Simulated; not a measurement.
# An interface of Au on CdSe, part 2 of 2

Aim: for CdSe, strain Au to the base's plane, then build the interface, and read its line-up and energy.

DFT LDA, scalar-relativistic, plane waves, PAW.

## Step 5: Single point of the strained film

Contents of input.yaml:

```yaml
crystal:
  lattice:
    - [6.9423567785, 3.04203e-05, 0.0491044496]
    - [3.72222e-05, 8.4948612556, -0.0105250398]
    - [2.3200444468, 1.4147834523, 0.8531910995]
  atoms:
    - { symbol: Au, position: [0.0, 0.6666666667, 0.0] }
    - { symbol: Au, position: [0.0, 0.3333333333, 0.0] }
    - { symbol: Au, position: [0.0, 0.0, 0.0] }
basis:
  ecutwfc: 420
kpoints:
  mp_grid: { grid: [5, 4, 40] }
hamiltonian:
  xc: lda
scf:
  occupations: { method: gaussian, width: 0.1 }
output:
  forces: true
  stress: true
  eigenvalues: true
  write_density: true
  write_potential: true
  elf: true
  volumetric_format: npy
```

The run is started by

```bash
$ dft run input.yaml --threads 8 --pin off --max-ram 20480MiB --backend cpu --events-out ev --progress --plain --runs-dir out
```

Output, cut to the lines that bear on the results:

```text
[...]
SCF converged after 6 iterations
Free energy (F): -38594.855747 eV
[...]
E sigma→0 (E₀):  -38594.853558 eV
Entropy (-TS):   -0.004378 eV (-1.459 meV/atom)
Fermi energy:    21.230100 eV
[...]
--- Forces (eV/Å), atoms counted from 1 ---
  atom   1  Au    -0.00000000    -0.00000000     0.00000000
  atom   2  Au     0.00000000     0.00000000     0.00000000
  atom   3  Au     0.00000000     0.00000000     0.00000000
[...]
--- Stress (GPa, compression-positive) ---
        1.518633       0.003495       0.011786
        0.003495       1.991675      -0.014041
        0.011786      -0.014041      -0.011515
  P = ⅓ Tr σ = 1.1663 GPa (11.663 kbar)
--- Band table (eV; the first three rows and the last of 402) ---
[...]
```

Run time: 6.4 s. Hardware: 8 threads of Arm Neoverse V2, shared host; peak memory 0.76 GiB.

## Step 6: The interface cell

18 atoms of Au (211) lie on 16 atoms of CdSe (100), repeated as a superlattice. The planes that meet are CdSe and Au at one interface, CdSe and Au at the other. The film is shifted by (0, 0) of the plane's vectors.

The stack as built. Layers, bottom to top:

```csv
plane,atoms per cell,height over the lowest (Å)
1,Cd2Se2,0.00
2,Cd2Se2,1.23
3,Cd2Se2,3.68
4,Cd2Se2,4.90
5,Au3,7.54
6,Au3,8.38
7,Au3,9.22
8,Au3,10.06
9,Au3,10.90
10,Au3,11.74
```

## Step 7: The interface relaxed

Contents of input.yaml:

```yaml
crystal:
  lattice:
    - [6.9425304384, 0.0, 0.0]
    - [0.0, 8.4948677759, 0.0]
    - [0.0, 0.0, 14.077075953]
  atoms:
    - { symbol: Cd, position: [1.00029644, 0.5, 0.0355187399] }
    - { symbol: Cd, position: [1.00029644, 1.0, 0.0355187399] }
    - { symbol: Se, position: [0.37556356, 0.5, 0.0355187399] }
    - { symbol: Se, position: [0.37556356, 1.0, 0.0355187399] }
    - { symbol: Cd, position: [0.50029644, 0.75, 0.1226198221] }
    - { symbol: Cd, position: [0.50029644, 1.25, 0.1226198221] }
    - { symbol: Se, position: [0.87556356, 0.75, 0.1226198221] }
    - { symbol: Se, position: [0.87556356, 1.25, 0.1226198221] }
    - { symbol: Cd, position: [1.00029644, 0.75, 0.2968219865] }
    - { symbol: Cd, position: [1.00029644, 1.25, 0.2968219865] }
    - { symbol: Se, position: [0.37556356, 0.75, 0.2968219865] }
    - { symbol: Se, position: [0.37556356, 1.25, 0.2968219865] }
    - { symbol: Cd, position: [0.50029644, 1.0, 0.3839230686] }
    - { symbol: Cd, position: [0.50029644, 1.5, 0.3839230686] }
    - { symbol: Se, position: [0.87556356, 1.0, 0.3839230686] }
    - { symbol: Se, position: [0.87556356, 1.5, 0.3839230686] }
    - { symbol: Au, position: [0.87556356, 1.5, 0.5714620155] }
    - { symbol: Au, position: [0.87556356, 1.1666666667, 0.5714620155] }
    - { symbol: Au, position: [0.87556356, 0.8333333333, 0.5714620155] }
    - { symbol: Au, position: [1.2106038231, 1.6664223006, 0.6310278198] }
    - { symbol: Au, position: [1.2106038231, 1.3330889673, 0.6310278198] }
    - { symbol: Au, position: [1.2106038231, 0.9997556339, 0.6310278198] }
    - { symbol: Au, position: [1.5456440863, 1.8328446012, 0.6905936241] }
    - { symbol: Au, position: [1.5456440863, 1.4995112679, 0.6905936241] }
    - { symbol: Au, position: [1.5456440863, 1.1661779345, 0.6905936241] }
    - { symbol: Au, position: [1.8806843494, 1.9992669018, 0.7501594284] }
    - { symbol: Au, position: [1.8806843494, 1.6659335685, 0.7501594284] }
    - { symbol: Au, position: [1.8806843494, 1.3326002351, 0.7501594284] }
    - { symbol: Au, position: [2.2157246125, 2.1656892024, 0.8097252327] }
    - { symbol: Au, position: [2.2157246125, 1.8323558691, 0.8097252327] }
    - { symbol: Au, position: [2.2157246125, 1.4990225357, 0.8097252327] }
    - { symbol: Au, position: [2.5507648756, 2.332111503, 0.869291037] }
    - { symbol: Au, position: [2.5507648756, 1.9987781697, 0.869291037] }
    - { symbol: Au, position: [2.5507648756, 1.6654448363, 0.869291037] }
basis:
  ecutwfc: 420
kpoints:
  mp_grid: { grid: [5, 4, 2] }
hamiltonian:
  xc: lda
scf:
  occupations: { method: gaussian, width: 0.1 }
output:
  forces: true
  stress: true
  eigenvalues: true
  populations: true
  write_density: true
  write_potential: true
  elf: true
  volumetric_format: npy
relax:
  adjacent_minimum: "off"
  f_tol: 0.02
  max_steps: 70
  cell: { fix: [a, b, gamma, alpha, beta], stress_tol: 0.15 }
```

The run is started by

```bash
$ dft run input.yaml --threads 8 --pin off --max-ram 20480MiB --backend cpu --events-out ev --progress --plain --runs-dir out
```

Output:

```text
Warning: RAYON_NUM_THREADS=8 ignored (pool sized by the plan → 8); use --threads N
[... 8 set-up lines as earlier in the session ...]
Crystal: 34 atoms, lattice volume = 830.208 Å³
Basis set: ecut = 420 eV, 16237 PW (Γ)
Bands: 378, of which v1, the nominal top of the filled ones, is band 315 counted from 1 (314 counted from 0)
Symmetry: 1 space group operations
Space group: P1 (ITA 1), of the structure as read, at distance tolerance 9.4e-5 Å
k-points: 22 of 40 (time reversal used)
Non-local potential: Cd, projectors of the file, l = 0: 3, l = 1: 2, l = 2: 2, l = 3: 1
Non-local potential: Se, projectors of the file, l = 0: 2, l = 1: 2, l = 2: 3, l = 3: 1
[... 2 set-up lines as earlier in the session ...]
PAW frozen core: Cd, regenerated for the run's functional, and the local potential with it (the file was generated under x = pbe(κ = 0.804, μ = 0.2195149727645171), c = pbe(β = 0.06672455060314922))
PAW frozen core: Se, regenerated for the run's functional, and the local potential with it (the file was generated under x = pbe(κ = 0.804, μ = 0.2195149727645171), c = pbe(β = 0.06672455060314922))
[... 1 set-up line as earlier in the session ...]
PAW one-centre angular grid: Cd, 590 points (default); XC on 64 Gauss nodes
PAW one-centre angular grid: Se, 590 points (default); XC on 64 Gauss nodes
[... 4 set-up lines as earlier in the session ...]
SCF iter   1: F=—  HF=-339577.703036 eV  |F-HF|=—  |Δ(HF+E_count)|=         —  Δρ=7.53e-3  dr2=6.99e-1  ethr=1.77e-3  ⟨swp⟩=5.0  Hψ=27987  notcnv=0  defer=385
preconditioner: auto → LDOS  [metal: Δε(μ)=0.090 eV  Ē_g=10.018 eV  σ=0.100 eV  W_gap=0.47  n_scr=252 (ndim 8)  ℏωp=23.8 eV  f_vac=0.163  D(μ)=4.89/eV (n_scr^D=16)  β→1.0]
SCF iter   2: F=—  HF=-339577.751948 eV  |F-HF|=—  |Δ(HF+E_count)|=   4.89e-2  Δρ=8.02e-3  dr2=7.40e-1  ethr=1.11e-4  ⟨swp⟩=2.0  Hψ=16279  notcnv=0  defer=1211
SCF iter   3: F=—  HF=-339577.557101 eV  |F-HF|=—  |Δ(HF+E_count)|=   1.95e-1  Δρ=1.81e-3  dr2=3.64e-2  ethr=1.11e-4  ⟨swp⟩=2.0  Hψ=13638  notcnv=0  defer=1211
SCF iter   4: F=—  HF=-339577.546330 eV  |F-HF|=—  |Δ(HF+E_count)|=   1.08e-2  Δρ=2.95e-4  dr2=1.44e-3  ethr=5.78e-6  ⟨swp⟩=2.0  Hψ=13155  notcnv=0  defer=819
SCF iter   5: F=—  HF=-339577.545842 eV  |F-HF|=—  |Δ(HF+E_count)|=   4.88e-4  Δρ=5.77e-5  dr2=5.53e-5  ethr=2.28e-7  ⟨swp⟩=2.0  Hψ=11752  notcnv=0  defer=819
SCF iter   6: F=—  HF=-339577.546565 eV  |F-HF|=—  |Δ(HF+E_count)|=   7.23e-4  Δρ=2.05e-5  dr2=7.62e-6  ethr=8.78e-9  ⟨swp⟩=2.1  Hψ=10820  notcnv=0  defer=819
SCF iter   7: F=—  HF=-339577.546564 eV  |F-HF|=—  |Δ(HF+E_count)|=   1.10e-6  Δρ=7.30e-6  dr2=8.10e-7  ethr=1.21e-9  ⟨swp⟩=2.0  Hψ=11514  notcnv=0  defer=819
SCF iter   8: F=-339577.546564 eV  HF=-339577.546564 eV  |F-HF|=4.51e-8  |Δ(HF+E_count)|=   2.26e-8  Δρ=2.38e-6  dr2=8.71e-8  ethr=1.59e-11  ⟨swp⟩=15.0  Hψ=64190  notcnv=0
SCF 1 converged in 8 iterations: F = -339577.546564 eV  dr2 = 8.71e-8
relax step   1: F+E_penalty+E_count = -339577.54656402 eV  Δ(F+E_penalty+E_count) = +0.000e0 eV  max|allowed force component| = 7.484e-1 eV/Å  Δτ_max = 0.0000 Å  P = -4.016 GPa  Ω = 830.208 Å³  fix = [a, b, alpha, beta, gamma]  reactions: a -4.009, b -4.974 GPa; alpha -0.015, beta -0.141, gamma -0.009 GPa/rad  (8 SCF iters, dr2 threshold 1.00e-7 eV, accepted)
Crystal: 34 atoms, lattice volume = 789.751 Å³
Basis set: ecut = 420 eV, 15455 PW (Γ)
[... 2 set-up lines as earlier in the session ...]
iter 1 solved again at ethr=3.97e-4 eV; its pass at ethr=3.10e-3 eV (dr2=2.50e0 eV) is discarded
SCF iter   1: F=—  HF=-339579.709522 eV  |F-HF|=—  |Δ(HF+E_count)|=         —  Δρ=1.29e-2  dr2=2.51e0  ethr=3.97e-4  ⟨swp⟩=3.0  Hψ=42912  notcnv=0
preconditioner: auto → LDOS  [metal: Δε(μ)=0.091 eV  Ē_g=10.200 eV  σ=0.100 eV  W_gap=0.44  n_scr=248 (ndim 8)  ℏωp=24.4 eV  f_vac=0.136  D(μ)=5.01/eV (n_scr^D=16)  β→1.0]
SCF iter   2: F=—  HF=-339579.603716 eV  |F-HF|=—  |Δ(HF+E_count)|=   1.06e-1  Δρ=1.13e-2  dr2=1.60e0  ethr=3.97e-4  ⟨swp⟩=3.9  Hψ=18411  notcnv=0  defer=30
SCF iter   3: F=—  HF=-339579.122326 eV  |F-HF|=—  |Δ(HF+E_count)|=   4.81e-1  Δρ=2.04e-3  dr2=6.92e-2  ethr=2.54e-4  ⟨swp⟩=2.0  Hψ=13358  notcnv=0  defer=915
SCF iter   4: F=—  HF=-339579.104576 eV  |F-HF|=—  |Δ(HF+E_count)|=   1.77e-2  Δρ=5.31e-4  dr2=4.49e-3  ethr=1.10e-5  ⟨swp⟩=2.0  Hψ=14717  notcnv=0  defer=1045
SCF iter   5: F=—  HF=-339579.103749 eV  |F-HF|=—  |Δ(HF+E_count)|=   8.27e-4  Δρ=1.84e-4  dr2=2.18e-4  ethr=7.13e-7  ⟨swp⟩=2.0  Hψ=10698  notcnv=0  defer=1045
SCF iter   6: F=—  HF=-339579.104347 eV  |F-HF|=—  |Δ(HF+E_count)|=   5.98e-4  Δρ=5.36e-5  dr2=1.75e-5  ethr=3.46e-8  ⟨swp⟩=2.0  Hψ=14042  notcnv=0  defer=1045
SCF iter   7: F=-339579.104348 eV  HF=-339579.104348 eV  |F-HF|=3.67e-7  |Δ(HF+E_count)|=   6.36e-7  Δρ=1.29e-5  dr2=1.20e-6  ethr=5.40e-10  ⟨swp⟩=16.6  Hψ=92523  notcnv=0
SCF 2 converged in 7 iterations: F = -339579.104348 eV  dr2 = 1.20e-6
relax step   2: F+E_penalty+E_count = -339579.10434766 eV  Δ(F+E_penalty+E_count) = -1.558e0 eV  max|allowed force component| = 6.792e-1 eV/Å  Δτ_max = 0.1901 Å  P = -2.336 GPa  Ω = 789.751 Å³  energy of the carried Pulay correction = +7.047e-3 eV  fix = [a, b, alpha, beta, gamma]  reactions: a -2.007, b -3.663 GPa; alpha -0.012, beta -0.239, gamma -0.010 GPa/rad  (7 SCF iters, dr2 threshold 3.40e-6 eV, accepted)
Crystal: 34 atoms, lattice volume = 769.090 Å³
Basis set: ecut = 420 eV, 15049 PW (Γ)
iter 1 solved again at ethr=1.42e-4 eV; its pass at ethr=3.10e-3 eV (dr2=8.96e-1 eV) is discarded
SCF iter   1: F=—  HF=-339580.133276 eV  |F-HF|=—  |Δ(HF+E_count)|=         —  Δρ=1.01e-2  dr2=9.12e-1  ethr=1.42e-4  ⟨swp⟩=3.0  Hψ=42549  notcnv=0
preconditioner: auto → LDOS  [metal: Δε(μ)=0.038 eV  Ē_g=10.388 eV  σ=0.100 eV  W_gap=0.21  n_scr=236 (ndim 8)  ℏωp=24.8 eV  f_vac=0.120  D(μ)=6.52/eV (n_scr^D=24)  β→1.0]
SCF iter   2: F=—  HF=-339580.118037 eV  |F-HF|=—  |Δ(HF+E_count)|=   1.52e-2  Δρ=9.03e-3  dr2=9.48e-1  ethr=1.42e-4  ⟨swp⟩=3.4  Hψ=19251  notcnv=0
SCF iter   3: F=—  HF=-339579.823549 eV  |F-HF|=—  |Δ(HF+E_count)|=   2.94e-1  Δρ=1.13e-3  dr2=1.82e-2  ethr=1.42e-4  ⟨swp⟩=2.0  Hψ=15677  notcnv=0  defer=386
SCF iter   4: F=—  HF=-339579.819331 eV  |F-HF|=—  |Δ(HF+E_count)|=   4.22e-3  Δρ=4.39e-4  dr2=3.40e-3  ethr=2.89e-6  ⟨swp⟩=2.0  Hψ=15721  notcnv=0  defer=386
SCF iter   5: F=—  HF=-339579.819260 eV  |F-HF|=—  |Δ(HF+E_count)|=   7.08e-5  Δρ=1.54e-4  dr2=2.08e-4  ethr=5.39e-7  ⟨swp⟩=2.0  Hψ=10696  notcnv=0  defer=386
SCF iter   6: F=—  HF=-339579.819223 eV  |F-HF|=—  |Δ(HF+E_count)|=   3.70e-5  Δρ=4.10e-5  dr2=1.40e-5  ethr=3.30e-8  ⟨swp⟩=2.0  Hψ=14040  notcnv=0  defer=386
SCF iter   7: F=-339579.819221 eV  HF=-339579.819222 eV  |F-HF|=2.97e-7  |Δ(HF+E_count)|=   9.84e-7  Δρ=9.03e-6  dr2=7.59e-7  ethr=5.40e-10  ⟨swp⟩=16.5  Hψ=91891  notcnv=0
SCF 3 converged in 7 iterations: F = -339579.819221 eV  dr2 = 7.59e-7
relax step   3: F+E_penalty+E_count = -339579.81922148 eV  Δ(F+E_penalty+E_count) = -7.149e-1 eV  max|allowed force component| = 8.061e-1 eV/Å  Δτ_max = 0.1952 Å  P = -1.453 GPa  Ω = 769.090 Å³  energy of the carried Pulay correction = +1.078e-2 eV  fix = [a, b, alpha, beta, gamma]  reactions: a -0.885, b -2.877 GPa; alpha -0.009, beta -0.484, gamma -0.010 GPa/rad  (7 SCF iters, dr2 threshold 3.40e-6 eV, accepted)
[... from here on, the SCF cycles and remarks between the steps are left out ...]
relax step   4: F+E_penalty+E_count = -339580.38770723 eV  Δ(F+E_penalty+E_count) = -5.685e-1 eV  max|allowed force component| = 7.351e-1 eV/Å  Δτ_max = 0.2000 Å  P = -1.000 GPa  Ω = 755.353 Å³  energy of the carried Pulay correction = +1.332e-2 eV  fix = [a, b, alpha, beta, gamma]  reactions: a -0.302, b -2.350 GPa; alpha -0.007, beta -0.611, gamma -0.010 GPa/rad  (7 SCF iters, dr2 threshold 3.40e-6 eV, accepted)
relax step   5: F+E_penalty+E_count = -339580.98982442 eV  Δ(F+E_penalty+E_count) = -6.021e-1 eV  max|allowed force component| = 7.444e-1 eV/Å  Δτ_max = 0.1961 Å  P = -0.702 GPa  Ω = 744.951 Å³  energy of the carried Pulay correction = +1.527e-2 eV  fix = [a, b, alpha, beta, gamma]  reactions: a +0.079, b -2.020 GPa; alpha -0.006, beta -0.662, gamma -0.009 GPa/rad  (7 SCF iters, dr2 threshold 3.40e-6 eV, accepted)
relax step   6: F+E_penalty+E_count = -339581.43932107 eV  Δ(F+E_penalty+E_count) = -4.495e-1 eV  max|allowed force component| = 6.351e-1 eV/Å  Δτ_max = 0.1959 Å  P = -0.843 GPa  Ω = 739.735 Å³  energy of the carried Pulay correction = +1.626e-2 eV  fix = [a, b, alpha, beta, gamma]  reactions: a +0.030, b -2.168 GPa; alpha -0.004, beta -0.567, gamma -0.008 GPa/rad  (7 SCF iters, dr2 threshold 3.40e-6 eV, accepted)
relax step   7: F+E_penalty+E_count = -339581.74506485 eV  Δ(F+E_penalty+E_count) = -3.057e-1 eV  max|allowed force component| = 4.433e-1 eV/Å  Δτ_max = 0.2000 Å  P = -0.732 GPa  Ω = 732.396 Å³  energy of the carried Pulay correction = +1.767e-2 eV  fix = [a, b, alpha, beta, gamma]  reactions: a +0.076, b -2.061 GPa; alpha -0.004, beta -0.513, gamma -0.006 GPa/rad  (7 SCF iters, dr2 threshold 3.40e-6 eV, accepted)
relax step   8: F+E_penalty+E_count = -339581.94230916 eV  Δ(F+E_penalty+E_count) = -1.972e-1 eV  max|allowed force component| = 2.175e-1 eV/Å  Δτ_max = 0.1953 Å  P = -0.642 GPa  Ω = 726.374 Å³  energy of the carried Pulay correction = +1.883e-2 eV  fix = [a, b, alpha, beta, gamma]  reactions: a +0.112, b -1.997 GPa; alpha -0.003, beta -0.432, gamma -0.003 GPa/rad  (7 SCF iters, dr2 threshold 3.40e-6 eV, accepted)
relax step   9: F+E_penalty+E_count = -339582.05679354 eV  Δ(F+E_penalty+E_count) = -1.145e-1 eV  max|allowed force component| = 1.541e-1 eV/Å  Δτ_max = 0.2000 Å  P = -0.727 GPa  Ω = 721.330 Å³  energy of the carried Pulay correction = +1.980e-2 eV  fix = [a, b, alpha, beta, gamma]  reactions: a -0.219, b -1.923 GPa; alpha -0.000, beta -0.397, gamma -0.002 GPa/rad  (7 SCF iters, dr2 threshold 2.96e-6 eV, accepted)
relax step  10: F+E_penalty+E_count = -339582.13985980 eV  Δ(F+E_penalty+E_count) = -8.307e-2 eV  max|allowed force component| = 1.083e-1 eV/Å  Δτ_max = 0.1949 Å  P = -0.763 GPa  Ω = 717.089 Å³  energy of the carried Pulay correction = +2.063e-2 eV  fix = [a, b, alpha, beta, gamma]  reactions: a -0.415, b -1.892 GPa; alpha +0.002, beta -0.390, gamma -0.001 GPa/rad  (7 SCF iters, dr2 threshold 1.48e-6 eV, accepted)
relax step  11: F+E_penalty+E_count = -339582.21394995 eV  Δ(F+E_penalty+E_count) = -7.409e-2 eV  max|allowed force component| = 1.025e-1 eV/Å  Δτ_max = 0.2000 Å  P = -0.700 GPa  Ω = 709.042 Å³  energy of the carried Pulay correction = +2.222e-2 eV  fix = [a, b, alpha, beta, gamma]  reactions: a -0.527, b -1.750 GPa; alpha +0.001, beta -0.172, gamma -0.001 GPa/rad  (8 SCF iters, dr2 threshold 7.34e-7 eV, accepted)
relax step  12: F+E_penalty+E_count = -339582.23246121 eV  Δ(F+E_penalty+E_count) = -1.851e-2 eV  max|allowed force component| = 7.949e-2 eV/Å  Δτ_max = 0.1038 Å  P = -0.711 GPa  Ω = 710.636 Å³  energy of the carried Pulay correction = +2.190e-2 eV  fix = [a, b, alpha, beta, gamma]  reactions: a -0.452, b -1.779 GPa; alpha -0.000, beta -0.238, gamma +0.001 GPa/rad  (7 SCF iters, dr2 threshold 6.57e-7 eV, accepted)
relax step  13: F+E_penalty+E_count = -339582.23601126 eV  Δ(F+E_penalty+E_count) = -3.550e-3 eV  max|allowed force component| = 3.952e-2 eV/Å  Δτ_max = 0.0387 Å  P = -0.770 GPa  Ω = 712.191 Å³  energy of the carried Pulay correction = +2.159e-2 eV  fix = [a, b, alpha, beta, gamma]  reactions: a -0.431, b -1.819 GPa; alpha -0.001, beta -0.278, gamma +0.001 GPa/rad  (7 SCF iters, dr2 threshold 3.95e-7 eV, accepted)
Crystal: 34 atoms, lattice volume = 712.687 Å³
Basis set: ecut = 420 eV, 13947 PW (Γ)
iter 1 solved again at ethr=1.58e-5 eV; its pass at ethr=3.10e-3 eV (dr2=9.95e-2 eV) is discarded
SCF iter   1: F=—  HF=-339582.277210 eV  |F-HF|=—  |Δ(HF+E_count)|=         —  Δρ=3.85e-3  dr2=1.07e-1  ethr=1.58e-5  ⟨swp⟩=2.1  Hψ=31290  notcnv=0
preconditioner: auto → LDOS  [metal: Δε(μ)=0.053 eV  Ē_g=10.757 eV  σ=0.100 eV  W_gap=0.28  n_scr=220 (ndim 8)  ℏωp=25.7 eV  f_vac=0.082  D(μ)=6.66/eV (n_scr^D=32)  β→1.0]
SCF iter   2: F=—  HF=-339582.280268 eV  |F-HF|=—  |Δ(HF+E_count)|=   3.06e-3  Δρ=3.15e-3  dr2=1.30e-1  ethr=1.58e-5  ⟨swp⟩=2.0  Hψ=16060  notcnv=0
SCF iter   3: F=—  HF=-339582.238858 eV  |F-HF|=—  |Δ(HF+E_count)|=   4.14e-2  Δρ=4.11e-4  dr2=2.53e-3  ethr=1.58e-5  ⟨swp⟩=2.0  Hψ=14791  notcnv=0
SCF iter   4: F=—  HF=-339582.238245 eV  |F-HF|=—  |Δ(HF+E_count)|=   6.13e-4  Δρ=1.47e-4  dr2=1.83e-4  ethr=4.02e-7  ⟨swp⟩=2.0  Hψ=14890  notcnv=0
SCF iter   5: F=—  HF=-339582.238196 eV  |F-HF|=—  |Δ(HF+E_count)|=   4.86e-5  Δρ=4.23e-5  dr2=1.11e-5  ethr=2.91e-8  ⟨swp⟩=2.0  Hψ=15243  notcnv=0
SCF iter   6: F=—  HF=-339582.238761 eV  |F-HF|=—  |Δ(HF+E_count)|=   5.65e-4  Δρ=1.13e-5  dr2=8.77e-7  ethr=1.76e-9  ⟨swp⟩=2.1  Hψ=12374  notcnv=0
SCF iter   7: F=-339582.238761 eV  HF=-339582.238761 eV  |F-HF|=6.37e-8  |Δ(HF+E_count)|=   7.30e-8  Δρ=2.95e-6  dr2=8.93e-8  ethr=1.55e-11  ⟨swp⟩=12.0  Hψ=78426  notcnv=0
SCF 14 converged in 7 iterations: F = -339582.238761 eV  dr2 = 8.93e-8
relax step  14: F+E_penalty+E_count = -339582.23876127 eV  Δ(F+E_penalty+E_count) = -2.750e-3 eV  max|allowed force component| = 2.687e-2 eV/Å  Δτ_max = 0.0585 Å  P = -0.710 GPa  Ω = 712.687 Å³  energy of the carried Pulay correction = +2.150e-2 eV  fix = [a, b, alpha, beta, gamma]  reactions: a -0.349, b -1.790 GPa; alpha +0.000, beta -0.318, gamma +0.001 GPa/rad  (7 SCF iters, dr2 threshold 9.76e-8 eV, accepted)
Crystal: 34 atoms, lattice volume = 712.661 Å³
iter 1 solved again at ethr=8.44e-7 eV; its pass at ethr=3.10e-3 eV (dr2=5.32e-3 eV) is discarded
SCF iter   1: F=—  HF=-339582.240960 eV  |F-HF|=—  |Δ(HF+E_count)|=         —  Δρ=8.40e-4  dr2=5.67e-3  ethr=8.44e-7  ⟨swp⟩=2.0  Hψ=28239  notcnv=0
preconditioner: auto → LDOS  [metal: Δε(μ)=0.057 eV  Ē_g=10.759 eV  σ=0.100 eV  W_gap=0.30  n_scr=220 (ndim 8)  ℏωp=25.7 eV  f_vac=0.082  D(μ)=6.72/eV (n_scr^D=32)  β→1.0]
SCF iter   2: F=—  HF=-339582.241333 eV  |F-HF|=—  |Δ(HF+E_count)|=   3.73e-4  Δρ=7.29e-4  dr2=6.94e-3  ethr=8.44e-7  ⟨swp⟩=2.1  Hψ=14618  notcnv=0
SCF iter   3: F=—  HF=-339582.239147 eV  |F-HF|=—  |Δ(HF+E_count)|=   2.19e-3  Δρ=8.46e-5  dr2=5.42e-5  ethr=8.44e-7  ⟨swp⟩=2.0  Hψ=14610  notcnv=0
SCF iter   4: F=—  HF=-339582.239098 eV  |F-HF|=—  |Δ(HF+E_count)|=   4.88e-5  Δρ=3.53e-5  dr2=1.66e-5  ethr=8.60e-9  ⟨swp⟩=2.0  Hψ=15034  notcnv=0
SCF iter   5: F=—  HF=-339582.239676 eV  |F-HF|=—  |Δ(HF+E_count)|=   5.78e-4  Δρ=1.08e-5  dr2=8.36e-7  ethr=2.63e-9  ⟨swp⟩=2.0  Hψ=14786  notcnv=0
SCF iter   6: F=—  HF=-339582.239676 eV  |F-HF|=—  |Δ(HF+E_count)|=   1.51e-7  Δρ=2.83e-6  dr2=4.81e-8  ethr=1.33e-10  ⟨swp⟩=2.2  Hψ=12486  notcnv=0
```

Wall time 54 min (8 threads of Arm Neoverse V2, shared host).

The run hit its time limit, so its numbers aren't used.

## Step 8: Outcome

What follows sums up all 2 parts.

| quantity | value |
| --- | --- |
| strain of the film in the plane (xx, yy) | -1.0 %, -1.1 % |
| strain energy of the film | 3 meV/atom |

**Reading.** These runs have no spin-orbit coupling; with Au it would split and shift bands.
